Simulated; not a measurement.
# ZnO: symmetry broken, then relaxed, part 2 of 3

This session takes ZnO and sets out to break the symmetry and see whether a relaxation comes back.

DFT r2SCAN, scalar-relativistic, plane waves, PAW. The steps go on from the part before.

## Step 5: Relaxation of the disturbed structure

The input, input.yaml:

```yaml
crystal:
  lattice:
    - [3.2352006039, 0.0, 0.0]
    - [-1.6176003019, 2.8017659094, 0.0]
    - [0.0, 0.0, 5.2114160271]
  atoms:
    - { symbol: Zn, position: [0.4274531926, 0.7385265855, 0.0386072933] }
    - { symbol: Zn, position: [0.6352933802, 0.3093800271, 0.4887790001] }
    - { symbol: O, position: [0.3019600469, 0.6427133604, 0.3684068533] }
    - { symbol: O, position: [0.6352933802, 0.3093800271, 0.8684068533] }
basis:
  ecutwfc: 500
kpoints:
  mp_grid: { grid: [12, 12, 6] }
hamiltonian:
  xc: r2scan
scf:
  occupations: { method: gaussian, width: 0.05 }
output:
  forces: true
  stress: true
  eigenvalues: true
relax:
  adjacent_minimum: "off"
  f_tol: 0.01
  max_steps: 80
  cell: { stress_tol: 0.1 }
```

On the command line:

```console
dft run input.yaml --threads 2 --pin off --max-ram 5120MiB --backend cpu --events-out ev --progress --plain --runs-dir out
```

The log of the run:

```text
Warning: RAYON_NUM_THREADS=2 ignored (pool sized by the plan → 2); use --threads N
Engine: dft, aarch64-unknown-linux-gnu
Pseudopotentials: kind: paw
Pseudopotential: Zn, paw, valence charge 12, recommended cutoff 500 eV (meta_gga), Zn.paw
Pseudopotential: O, paw, valence charge 6, recommended cutoff 500 eV (meta_gga), O.paw
Functional definition: r2SCAN
  parameter k0 = 0.174
  parameter k1 = 0.065
  parameter a1 = 4.9479
  exchange = r2scan_x(k0 = k0, k1 = k1, a1 = a1)
  correlation = r2scan_c
Crystal: 4 atoms, lattice volume = 47.238 Å³
Basis set: ecut = 500 eV, 1165 PW (Γ), exchange–correlation on 96×96×160 points (64 copies of the dense FFT grid, shifted against one another)
Bands: 22, of which v1, the nominal top of the filled ones, is band 18 counted from 1 (17 counted from 0)
Symmetry: 1 space group operations
Space group: P1 (ITA 1), of the structure as read, at distance tolerance 3.6e-5 Å
k-points: 436 of 864 (time reversal used)
Non-local potential: Zn, projectors of the file, l = 0: 2, l = 1: 2, l = 2: 3, l = 3: 1
Non-local potential: O, projectors of the file, l = 0: 2, l = 1: 2, l = 2: 1
PAW form: soft (Blöchl's): semilocal exchange-correlation on the pseudo side does not see the compensation charge
PAW frozen core: Zn, regenerated for the run's functional (the file was generated under x = pbe(κ = 0.804, μ = 0.2195149727645171), c = pbe(β = 0.06672455060314922))
PAW frozen core: O, regenerated for the run's functional (the file was generated under x = pbe(κ = 0.804, μ = 0.2195149727645171), c = pbe(β = 0.06672455060314922))
PAW one-centre angular grid: Zn, 590 points (default); XC on 261 of its mesh's 2673 points in the sphere
PAW one-centre angular grid: O, 302 points (default); XC on 160 Gauss nodes
Initial density: superposition of atomic densities (neutral atoms: chi_scale 0, normalization atom), corrected by the library's trained network
Initial wavefunctions: pseudopotential atomic-orbital guess
Functional: x = r2scan, c = r2scan; τ floored in thin density (d = 2e-4 eV/Å³)
SCF iter   1: F=—  HF=-7789.170445 eV  |F-HF|=—  |Δ(HF+E_count)|=         —  Δρ=2.06e-2  dr2=9.92e-2  dr2_τ=1.12e-1  ethr=1.77e-3  ⟨swp⟩=5.9  Hψ=42768  notcnv=0
preconditioner: auto → Resta (q_TF=auto, 2.608 Å⁻¹)  ε∞=6.6  [insulator: Δε(μ)=1.210 eV  Ē_g=13.708 eV  σ=0.050 eV  W_gap=1.00  n_scr=22 (ndim 8)  ℏωp=32.4 eV  f_vac=0.028  D(μ)=0.00/eV (n_scr^D=0)  ε∞_Penn≈6.6]
SCF iter   2: F=—  HF=-7789.196442 eV  |F-HF|=—  |Δ(HF+E_count)|=   2.60e-2  Δρ=4.96e-3  dr2=9.52e-3  dr2_τ=7.31e-4  ethr=2.76e-4  ⟨swp⟩=2.5  Hψ=22099  notcnv=0
SCF iter   3: F=—  HF=-7789.193728 eV  |F-HF|=—  |Δ(HF+E_count)|=   2.71e-3  Δρ=4.86e-3  dr2=5.67e-3  dr2_τ=2.20e-4  ethr=2.65e-5  ⟨swp⟩=2.0  Hψ=18312  notcnv=0
SCF iter   4: F=—  HF=-7789.192523 eV  |F-HF|=—  |Δ(HF+E_count)|=   1.21e-3  Δρ=6.27e-4  dr2=1.38e-4  dr2_τ=3.08e-5  ethr=1.57e-5  ⟨swp⟩=2.0  Hψ=16394  notcnv=0
SCF iter   5: F=—  HF=-7789.192601 eV  |F-HF|=—  |Δ(HF+E_count)|=   7.87e-5  Δρ=3.41e-4  dr2=3.21e-5  dr2_τ=3.03e-6  ethr=3.84e-7  ⟨swp⟩=2.0  Hψ=16537  notcnv=0
SCF iter   6: F=—  HF=-7789.192631 eV  |F-HF|=—  |Δ(HF+E_count)|=   2.94e-5  Δρ=2.39e-4  dr2=1.59e-5  dr2_τ=1.11e-6  ethr=8.90e-8  ⟨swp⟩=2.0  Hψ=16676  notcnv=0
SCF iter   7: F=—  HF=-7789.192625 eV  |F-HF|=—  |Δ(HF+E_count)|=   5.65e-6  Δρ=4.33e-5  dr2=8.00e-7  dr2_τ=4.41e-8  ethr=4.40e-8  ⟨swp⟩=2.0  Hψ=16568  notcnv=0
SCF iter   8: F=—  HF=-7789.192625 eV  |F-HF|=—  |Δ(HF+E_count)|=   4.85e-7  Δρ=2.62e-5  dr2=2.17e-7  dr2_τ=3.53e-8  ethr=2.22e-9  ⟨swp⟩=2.0  Hψ=17004  notcnv=0
SCF iter   9: F=-7789.192626 eV  HF=-7789.192626 eV  |F-HF|=1.52e-9  |Δ(HF+E_count)|=   4.80e-8  Δρ=7.74e-6  dr2=2.95e-8  dr2_τ=1.27e-9  ethr=2.78e-10  ⟨swp⟩=5.4  Hψ=42453  notcnv=0
SCF 1 converged in 9 iterations: F = -7789.192626 eV  dr2 = 2.95e-8
relax step   1: F+E_penalty+E_count = -7789.19262550 eV  Δ(F+E_penalty+E_count) = +0.000e0 eV  max|allowed force component| = 3.738e0 eV/Å  Δτ_max = 0.0000 Å  P = +5.630 GPa  Ω = 47.238 Å³  (9 SCF iters, dr2 threshold 1.00e-7 eV, accepted)
Crystal: 4 atoms, lattice volume = 47.158 Å³
Basis set: ecut = 500 eV, 1185 PW (Γ), exchange–correlation on 96×96×160 points (64 copies of the dense FFT grid, shifted against one another)
Initial density: handed on by an earlier stage of this run
Initial wavefunctions: those handed on with the density
iter 1 solved again at ethr=2.48e-4 eV; its pass at ethr=3.10e-3 eV (dr2=8.91e-2 eV) is discarded
SCF iter   1: F=—  HF=-7789.484907 eV  |F-HF|=—  |Δ(HF+E_count)|=         —  Δρ=1.90e-2  dr2=9.02e-2  dr2_τ=1.49e-1  ethr=2.48e-4  ⟨swp⟩=1.1  Hψ=56669  notcnv=0
preconditioner: auto → Resta (q_TF=auto, 2.608 Å⁻¹)  ε∞=6.7  [insulator: Δε(μ)=1.160 eV  Ē_g=13.536 eV  σ=0.050 eV  W_gap=1.00  n_scr=22 (ndim 8)  ℏωp=32.4 eV  f_vac=0.028  D(μ)=0.00/eV (n_scr^D=0)  ε∞_Penn≈6.7]
SCF iter   2: F=—  HF=-7789.533136 eV  |F-HF|=—  |Δ(HF+E_count)|=   4.82e-2  Δρ=8.98e-3  dr2=1.72e-2  dr2_τ=9.42e-4  ethr=2.48e-4  ⟨swp⟩=3.0  Hψ=19269  notcnv=0
SCF iter   3: F=—  HF=-7789.531198 eV  |F-HF|=—  |Δ(HF+E_count)|=   1.94e-3  Δρ=3.30e-3  dr2=4.20e-3  dr2_τ=5.49e-4  ethr=4.79e-5  ⟨swp⟩=2.1  Hψ=18636  notcnv=0
SCF iter   4: F=—  HF=-7789.530504 eV  |F-HF|=—  |Δ(HF+E_count)|=   6.94e-4  Δρ=7.52e-4  dr2=6.08e-4  dr2_τ=8.46e-6  ethr=1.17e-5  ⟨swp⟩=2.0  Hψ=17744  notcnv=0
SCF iter   5: F=—  HF=-7789.530653 eV  |F-HF|=—  |Δ(HF+E_count)|=   1.50e-4  Δρ=7.34e-4  dr2=2.34e-4  dr2_τ=1.87e-5  ethr=1.69e-6  ⟨swp⟩=2.0  Hψ=17633  notcnv=0
SCF iter   6: F=—  HF=-7789.530571 eV  |F-HF|=—  |Δ(HF+E_count)|=   8.29e-5  Δρ=2.62e-4  dr2=5.63e-5  dr2_τ=9.85e-7  ethr=6.50e-7  ⟨swp⟩=2.0  Hψ=16813  notcnv=0
SCF iter   7: F=—  HF=-7789.530558 eV  |F-HF|=—  |Δ(HF+E_count)|=   1.28e-5  Δρ=9.54e-5  dr2=4.69e-6  dr2_τ=1.76e-7  ethr=1.56e-7  ⟨swp⟩=2.0  Hψ=15902  notcnv=0
SCF iter   8: F=—  HF=-7789.530560 eV  |F-HF|=—  |Δ(HF+E_count)|=   1.98e-6  Δρ=5.98e-5  dr2=9.26e-7  dr2_τ=3.35e-8  ethr=1.30e-8  ⟨swp⟩=2.0  Hψ=17374  notcnv=0
SCF iter   9: F=-7789.530559 eV  HF=-7789.530559 eV  |F-HF|=8.93e-8  |Δ(HF+E_count)|=   6.78e-7  Δρ=1.83e-5  dr2=1.06e-7  dr2_τ=5.27e-9  ethr=1.11e-9  ⟨swp⟩=7.0  Hψ=51297  notcnv=0
SCF 2 converged in 9 iterations: F = -7789.530559 eV  dr2 = 1.06e-7
relax step   2: F+E_penalty+E_count = -7789.53055898 eV  Δ(F+E_penalty+E_count) = -3.379e-1 eV  max|allowed force component| = 2.071e0 eV/Å  Δτ_max = 0.0923 Å  P = +2.992 GPa  Ω = 47.158 Å³  energy of the carried Pulay correction = +5.408e-5 eV  (9 SCF iters, dr2 threshold 4.00e-7 eV, accepted)
Crystal: 4 atoms, lattice volume = 46.937 Å³
Basis set: ecut = 500 eV, 1173 PW (Γ), exchange–correlation on 96×96×160 points (64 copies of the dense FFT grid, shifted against one another)
iter 1 solved again at ethr=8.12e-4 eV; its pass at ethr=3.10e-3 eV (dr2=2.92e-1 eV) is discarded
SCF iter   1: F=—  HF=-7789.692470 eV  |F-HF|=—  |Δ(HF+E_count)|=         —  Δρ=3.63e-2  dr2=2.95e-1  dr2_τ=7.09e-1  ethr=8.12e-4  ⟨swp⟩=1.0  Hψ=57157  notcnv=0
preconditioner: auto → Resta (q_TF=auto, 2.610 Å⁻¹)  ε∞=6.7  [insulator: Δε(μ)=1.210 eV  Ē_g=13.638 eV  σ=0.050 eV  W_gap=1.00  n_scr=22 (ndim 8)  ℏωp=32.5 eV  f_vac=0.033  D(μ)=0.00/eV (n_scr^D=0)  ε∞_Penn≈6.7]
SCF iter   2: F=—  HF=-7789.822223 eV  |F-HF|=—  |Δ(HF+E_count)|=   1.30e-1  Δρ=1.61e-2  dr2=5.26e-2  dr2_τ=2.47e-3  ethr=8.12e-4  ⟨swp⟩=3.0  Hψ=19514  notcnv=0
SCF iter   3: F=—  HF=-7789.816850 eV  |F-HF|=—  |Δ(HF+E_count)|=   5.37e-3  Δρ=5.51e-3  dr2=8.63e-3  dr2_τ=9.57e-4  ethr=1.46e-4  ⟨swp⟩=2.7  Hψ=20972  notcnv=0
SCF iter   4: F=—  HF=-7789.815537 eV  |F-HF|=—  |Δ(HF+E_count)|=   1.31e-3  Δρ=1.26e-3  dr2=7.66e-4  dr2_τ=2.34e-5  ethr=2.40e-5  ⟨swp⟩=2.0  Hψ=19100  notcnv=0
SCF iter   5: F=—  HF=-7789.816396 eV  |F-HF|=—  |Δ(HF+E_count)|=   8.59e-4  Δρ=8.59e-4  dr2=3.02e-4  dr2_τ=3.22e-5  ethr=2.13e-6  ⟨swp⟩=2.0  Hψ=18229  notcnv=0
SCF iter   6: F=—  HF=-7789.816318 eV  |F-HF|=—  |Δ(HF+E_count)|=   7.76e-5  Δρ=2.97e-4  dr2=7.43e-5  dr2_τ=3.72e-6  ethr=8.40e-7  ⟨swp⟩=2.0  Hψ=16984  notcnv=0
SCF iter   7: F=—  HF=-7789.816304 eV  |F-HF|=—  |Δ(HF+E_count)|=   1.46e-5  Δρ=1.52e-4  dr2=1.52e-5  dr2_τ=3.37e-7  ethr=2.06e-7  ⟨swp⟩=2.5  Hψ=15935  notcnv=0
SCF iter   8: F=—  HF=-7789.816304 eV  |F-HF|=—  |Δ(HF+E_count)|=   4.40e-7  Δρ=5.92e-5  dr2=1.47e-6  dr2_τ=1.20e-7  ethr=4.23e-8  ⟨swp⟩=2.0  Hψ=17005  notcnv=0
SCF iter   9: F=-7789.816304 eV  HF=-7789.816304 eV  |F-HF|=3.21e-7  |Δ(HF+E_count)|=   3.94e-7  Δρ=2.82e-5  dr2=2.56e-7  dr2_τ=1.06e-8  ethr=1.11e-9  ⟨swp⟩=7.0  Hψ=52896  notcnv=0
SCF 3 converged in 9 iterations: F = -7789.816304 eV  dr2 = 2.56e-7
relax step   3: F+E_penalty+E_count = -7789.81630358 eV  Δ(F+E_penalty+E_count) = -2.857e-1 eV  max|allowed force component| = 7.385e-1 eV/Å  Δτ_max = 0.2000 Å  P = +1.227 GPa  Ω = 46.937 Å³  energy of the carried Pulay correction = +2.040e-4 eV  (9 SCF iters, dr2 threshold 4.00e-7 eV, accepted)
Crystal: 4 atoms, lattice volume = 47.135 Å³
iter 1 solved again at ethr=1.03e-4 eV; its pass at ethr=3.10e-3 eV (dr2=3.69e-2 eV) is discarded
SCF iter   1: F=—  HF=-7789.831868 eV  |F-HF|=—  |Δ(HF+E_count)|=         —  Δρ=1.29e-2  dr2=3.71e-2  dr2_τ=1.41e-1  ethr=1.03e-4  ⟨swp⟩=1.0  Hψ=52401  notcnv=0
preconditioner: auto → Resta (q_TF=auto, 2.608 Å⁻¹)  ε∞=6.8  [insulator: Δε(μ)=1.232 eV  Ē_g=13.512 eV  σ=0.050 eV  W_gap=1.00  n_scr=22 (ndim 8)  ℏωp=32.5 eV  f_vac=0.037  D(μ)=0.00/eV (n_scr^D=0)  ε∞_Penn≈6.8]
SCF iter   2: F=—  HF=-7789.853371 eV  |F-HF|=—  |Δ(HF+E_count)|=   2.15e-2  Δρ=5.98e-3  dr2=7.34e-3  dr2_τ=3.23e-4  ethr=1.03e-4  ⟨swp⟩=2.1  Hψ=19208  notcnv=0
SCF iter   3: F=—  HF=-7789.852699 eV  |F-HF|=—  |Δ(HF+E_count)|=   6.73e-4  Δρ=1.25e-3  dr2=6.58e-4  dr2_τ=9.23e-5  ethr=2.04e-5  ⟨swp⟩=2.0  Hψ=18293  notcnv=0
SCF iter   4: F=—  HF=-7789.852812 eV  |F-HF|=—  |Δ(HF+E_count)|=   1.14e-4  Δρ=4.81e-4  dr2=1.09e-4  dr2_τ=1.15e-5  ethr=1.83e-6  ⟨swp⟩=2.3  Hψ=17352  notcnv=0
SCF iter   5: F=—  HF=-7789.852860 eV  |F-HF|=—  |Δ(HF+E_count)|=   4.80e-5  Δρ=1.73e-4  dr2=2.62e-5  dr2_τ=4.92e-7  ethr=3.03e-7  ⟨swp⟩=2.7  Hψ=17170  notcnv=0
SCF iter   6: F=—  HF=-7789.852859 eV  |F-HF|=—  |Δ(HF+E_count)|=   1.30e-6  Δρ=1.15e-4  dr2=7.03e-6  dr2_τ=1.78e-7  ethr=7.29e-8  ⟨swp⟩=2.0  Hψ=16559  notcnv=0
SCF iter   7: F=—  HF=-7789.852856 eV  |F-HF|=—  |Δ(HF+E_count)|=   3.05e-6  Δρ=6.51e-5  dr2=1.80e-6  dr2_τ=5.01e-8  ethr=1.95e-8  ⟨swp⟩=2.0  Hψ=16568  notcnv=0
SCF iter   8: F=-7789.852856 eV  HF=-7789.852856 eV  |F-HF|=7.72e-8  |Δ(HF+E_count)|=   1.86e-7  Δρ=1.62e-5  dr2=1.75e-7  dr2_τ=5.12e-9  ethr=1.11e-9  ⟨swp⟩=3.4  Hψ=43183  notcnv=0
SCF 4 converged in 8 iterations: F = -7789.852856 eV  dr2 = 1.75e-7
relax step   4: F+E_penalty+E_count = -7789.85285577 eV  Δ(F+E_penalty+E_count) = -3.655e-2 eV  max|allowed force component| = 7.077e-3 eV/Å  Δτ_max = 0.0657 Å  P = +0.332 GPa  Ω = 47.135 Å³  energy of the carried Pulay correction = +6.944e-5 eV  (8 SCF iters, dr2 threshold 4.00e-7 eV, accepted)
Crystal: 4 atoms, lattice volume = 47.253 Å³
iter 1 solved again at ethr=2.32e-7 eV; its pass at ethr=3.10e-3 eV (dr2=8.34e-5 eV) is discarded
SCF iter   1: F=—  HF=-7789.852780 eV  |F-HF|=—  |Δ(HF+E_count)|=         —  Δρ=5.74e-4  dr2=8.09e-5  dr2_τ=3.51e-4  ethr=2.32e-7  ⟨swp⟩=2.1  Hψ=49624  notcnv=0
preconditioner: auto → Resta (q_TF=auto, 2.607 Å⁻¹)  ε∞=6.8  [insulator: Δε(μ)=1.234 eV  Ē_g=13.498 eV  σ=0.050 eV  W_gap=1.00  n_scr=22 (ndim 8)  ℏωp=32.4 eV  f_vac=0.036  D(μ)=0.00/eV (n_scr^D=0)  ε∞_Penn≈6.8]
SCF iter   2: F=—  HF=-7789.852943 eV  |F-HF|=—  |Δ(HF+E_count)|=   1.62e-4  Δρ=2.91e-4  dr2=2.24e-5  dr2_τ=7.67e-7  ethr=2.25e-7  ⟨swp⟩=2.0  Hψ=17440  notcnv=0
SCF iter   3: F=—  HF=-7789.852942 eV  |F-HF|=—  |Δ(HF+E_count)|=   5.18e-7  Δρ=1.36e-4  dr2=6.33e-6  dr2_τ=8.90e-7  ethr=6.23e-8  ⟨swp⟩=2.0  Hψ=16935  notcnv=0
SCF iter   4: F=—  HF=-7789.852940 eV  |F-HF|=—  |Δ(HF+E_count)|=   1.64e-6  Δρ=4.78e-5  dr2=7.94e-7  dr2_τ=4.17e-8  ethr=1.76e-8  ⟨swp⟩=2.0  Hψ=16557  notcnv=0
SCF iter   5: F=—  HF=-7789.852941 eV  |F-HF|=—  |Δ(HF+E_count)|=   4.75e-7  Δρ=3.24e-5  dr2=4.35e-7  dr2_τ=4.36e-8  ethr=1.11e-9  ⟨swp⟩=5.7  Hψ=44897  notcnv=0
SCF iter   6: F=-7789.852941 eV  HF=-7789.852941 eV  |F-HF|=2.56e-8  |Δ(HF+E_count)|=   1.21e-7  Δρ=1.09e-5  dr2=5.43e-8  dr2_τ=8.63e-10  ethr=1.11e-9  ⟨swp⟩=4.2  Hψ=35425  notcnv=0
SCF 5 converged in 6 iterations: F = -7789.852941 eV  dr2 = 5.43e-8
relax step   5: F+E_penalty+E_count = -7789.85294074 eV  Δ(F+E_penalty+E_count) = -8.498e-5 eV  max|allowed force component| = 1.411e-3 eV/Å  Δτ_max = 0.0019 Å  P = -0.044 GPa  Ω = 47.253 Å³  energy of the carried Pulay correction = -1.043e-5 eV  (6 SCF iters, dr2 threshold 4.00e-7 eV, accepted)
Initial wavefunctions: pseudopotential atomic-orbital guess (no wavefunctions were taken with the density)
iter 1 solved again at ethr=1.59e-7 eV; its pass at ethr=3.10e-3 eV (dr2=5.73e-5 eV) is discarded
SCF iter   1: F=—  HF=-7789.852953 eV  |F-HF|=—  |Δ(HF+E_count)|=         —  Δρ=1.11e-5  dr2=5.39e-8  dr2_τ=9.68e-10  ethr=1.59e-7  ⟨swp⟩=3.0  Hψ=69423  notcnv=0
preconditioner: auto → Resta (q_TF=auto, 2.607 Å⁻¹)  ε∞=6.8  [insulator: Δε(μ)=1.237 eV  Ē_g=13.502 eV  σ=0.050 eV  W_gap=1.00  n_scr=22 (ndim 8)  ℏωp=32.4 eV  f_vac=0.036  D(μ)=0.00/eV (n_scr^D=0)  ε∞_Penn≈6.8]
SCF iter   2: F=—  HF=-7789.852953 eV  |F-HF|=—  |Δ(HF+E_count)|=   1.61e-7  Δρ=5.08e-6  dr2=1.49e-8  dr2_τ=6.12e-10  ethr=1.50e-10  ⟨swp⟩=2.5  Hψ=17177  notcnv=0
SCF iter   3: F=—  HF=-7789.852953 eV  |F-HF|=—  |Δ(HF+E_count)|=   1.46e-9  Δρ=2.95e-6  dr2=4.35e-9  dr2_τ=1.52e-10  ethr=4.14e-11  ⟨swp⟩=3.0  Hψ=18580  notcnv=0
SCF iter   4: F=—  HF=-7789.852953 eV  |F-HF|=—  |Δ(HF+E_count)|=  1.20e-10  Δρ=1.23e-6  dr2=7.40e-10  dr2_τ=2.16e-11  ethr=1.21e-11  ⟨swp⟩=2.0  Hψ=16567  notcnv=0
SCF iter   5: F=-7789.852953 eV  HF=-7789.852953 eV  |F-HF|=5.46e-11  |Δ(HF+E_count)|=  6.73e-11  Δρ=4.15e-7  dr2=1.18e-10  dr2_τ=4.49e-12  ethr=1.00e-12  ⟨swp⟩=3.3  Hψ=42990  notcnv=0
SCF 6 converged in 5 iterations: F = -7789.852953 eV  dr2 = 1.18e-10
relax step   6: F+E_penalty+E_count = -7789.85295296 eV  Δ(F+E_penalty+E_count) = -1.222e-5 eV  max|allowed force component| = 1.285e-3 eV/Å  Δτ_max = 0.0000 Å  P = -0.049 GPa  Ω = 47.253 Å³  stress off target by 5.49e-2 GPa  SCF on the basis re-selected at this cell (its energy is not comparable with the rows above)  (5 SCF iters)
basis re-selected at this cell: Δ(F+E_penalty+E_count) = -1.222e-5 eV, ΔP = -0.006 GPa vs the last step (what re-selecting the basis moved, of the pressure what is left beyond the Pulay correction that the steps carried, after the strain that the cell walked since its last selection, with what the two solves' SCF thresholds leave and, on support functions, any second-order correction that the steps lacked; it is no measure of the basis error at this ecutwfc). This SCF's stress stands 5.49e-2 GPa from its target on what of the cell is left free (relax.cell.stress_tol is 1.00e-1 GPa) and its largest allowed force component is 1.28e-3 eV/Å (relax.f_tol is 1.00e-2 eV/Å): within both
SCF converged after 5 iterations
Free energy (F): -7789.852953 eV
Harris-Foulkes:  -7789.852953 eV  (|F-HF|=5.46e-11)
Internal energy: -7789.852953 eV  (E = F + TS)
E sigma→0 (E₀):  -7789.852953 eV
Fermi energy:    7.583295 eV
--- Per-component energies (eV) ---
  E_band       = 49.515824
  E_kinetic    = 612.796769
  E_local      = -4006.411023  (includes V_loc(G=0)·N_el)
  E_nonlocal   = 1342.597459
  E_hartree    = 1653.360765
  E_xc         = -392.755096
  E_vxc        = -315.755199  (∫ρ·V_xc dr)
  E_paw        = -4029.069831  (= ΣΔE_a)
  E_vpaw       = -909.582766  (= ΣTr[D̂ρ^β])
  E_aug_tail   = 0.001865  (compensation charges beyond the density's cutoff)
  E_vtau       = 19.147053  (kinetic-family band-sum trace: ∫τ·v_τ [+ j·A + Jᵃ·Aᵃ] dr)
  E_ewald      = -2969.944741
  E_core_change = -0.429119  (= ΣΔE_core)
  E_smearing   = -0.000000  (= −TS)
  E_closure    = -0.000000  (closes the sum)
  Σ components = -7789.852953   (vs F -7789.852953, Δ=0.00e0)
--- Forces (eV/Å), atoms counted from 1 ---
  atom   1  Zn    -0.00054526    -0.00039766    -0.00024920
  atom   2  Zn     0.00021303     0.00034617    -0.00126911
  atom   3  O     -0.00042821    -0.00039452     0.00046048
  atom   4  O      0.00075669     0.00044552     0.00112110
  max |Σ_I F_I| component: 6.33e-5 eV/Å
--- Stress (GPa, compression-positive) ---
       -0.045230       0.001760      -0.001124
        0.001760      -0.054479       0.000623
       -0.001124       0.000623      -0.048669
  P = ⅓ Tr σ = -0.0495 GPa (-0.495 kbar)
--- Band table (eV; the first three rows and the last of 436) ---
  k-point 0: bands = ["-12.1602", "-11.4616", "1.1102", "1.1108", "1.1654", "1.2354", "1.3172", "1.3178", "2.3765", "2.3766", "2.5843", "2.5843", "2.8588", "6.1483", "6.1496", "6.8684", "6.9638", "6.9643", "8.2011", "12.8516", "15.7936", "20.7307"]
  k-point 1: bands = ["-12.1157", "-11.5108", "1.1154", "1.1170", "1.1181", "1.1187", "1.2965", "1.2972", "2.3953", "2.3955", "2.5761", "2.5762", "3.1764", "6.2042", "6.2054", "6.3677", "6.9106", "6.9111", "8.7935", "12.5784", "16.0370", "20.7318"]
  k-point 2: bands = ["-11.9923", "-11.6432", "0.9600", "1.0091", "1.1438", "1.1445", "1.2460", "1.2466", "2.4435", "2.4436", "2.5488", "2.5488", "3.8833", "5.5581", "6.3561", "6.3571", "6.7641", "6.7648", "9.8253", "11.8694", "16.7187", "19.2724"]
  k-point 435: bands = ["-11.3814", "-11.3810", "0.7374", "0.7376", "1.6242", "1.6244", "1.7004", "1.7005", "2.5717", "2.5719", "2.6580", "2.6581", "3.1584", "3.1586", "5.4124", "5.4127", "5.5537", "5.5539", "13.2368", "13.2369", "16.1454", "16.1456"]
--- Relaxed structure (5 steps of the walk, 5 accepted, 1 SCFs on fresh bases) ---
  F+E_penalty+E_count = -7789.85295296 eV   max|allowed force component| = 1.285e-3 eV/Å   (the final SCF, on the basis selected at the relaxed cell)
  cell:  # Å, volume = 47.2532 Å³
    - [3.235138807525185, -0.00020241895604389336, 1.9042554525100346e-5]
    - [-1.6177447036707404, 2.8023105074942682, -3.6344302760389326e-5]
    - [3.0674658544945373e-5, -4.989208574038933e-5, 5.212394785081196]
  atoms:
    - { symbol: Zn, position: [0.3333516071437542, 0.6666965109038206, 0.001257659279226544] }
    - { symbol: Zn, position: [0.6666556658858193, 0.33330886300178914, 0.5012682937328097] }
    - { symbol: O, position: [0.333407379122654, 0.6667141375427323, 0.3808397370666954] }
    - { symbol: O, position: [0.6665853477477728, 0.33328048865165805, 0.8808343099212684] }
```

Run time: 6.5 min. Hardware: 2 threads of Arm Neoverse V1, shared host; peak memory 0.91 GiB.

Step by step:

| step | E - E(step 1) (eV/cell) | largest force component (eV/Å) | pressure (GPa) | volume (Å³) |
| --- | --- | --- | --- | --- |
| 1 | 0.0000 | 3.7378 | 5.63 | 47.24 |
| 2 | -0.3379 | 2.0715 | 2.99 | 47.16 |
| 3 | -0.6237 | 0.7385 | 1.23 | 46.94 |
| 4 | -0.6602 | 0.0071 | 0.33 | 47.14 |
| 5 | -0.6603 | 0.0014 | -0.04 | 47.25 |
| 6 | -0.6603 | 0.0013 | -0.05 | 47.25 |

Step 1 is the start. Step 6 repeats the geometry before it on a plane-wave basis chosen anew for that cell, so its energy need not be comparable with the rows above.

|  | before | after | change |
| --- | --- | --- | --- |
| a (Å) | 3.235 | 3.235 | 0.0 % |
| b (Å) | 3.235 | 3.236 | 0.0 % |
| c (Å) | 5.211 | 5.212 | 0.0 % |
| volume (Å³/atom) | 11.81 | 11.81 | 0.0 % |
| shortest distance (Å) | 1.758 | 1.971 | +12.1 % |
| space group (0.01 Å) | P1 | P6_3mc | changed |

## Step 6: Breaking the symmetry

Atom 2 moved 1.20 Å. Displacements in the unstrained cell, with the mean shift removed:

| atom | ux (Å) | uy (Å) | uz (Å) |
| --- | --- | --- | --- |
| Zn1 | -0.288 | 0.072 | 0.043 |
| Zn2 | 0.865 | -0.215 | -0.128 |
| O3 | -0.288 | 0.072 | 0.043 |
| O4 | -0.288 | 0.072 | 0.043 |

[end of part 2 of 3]
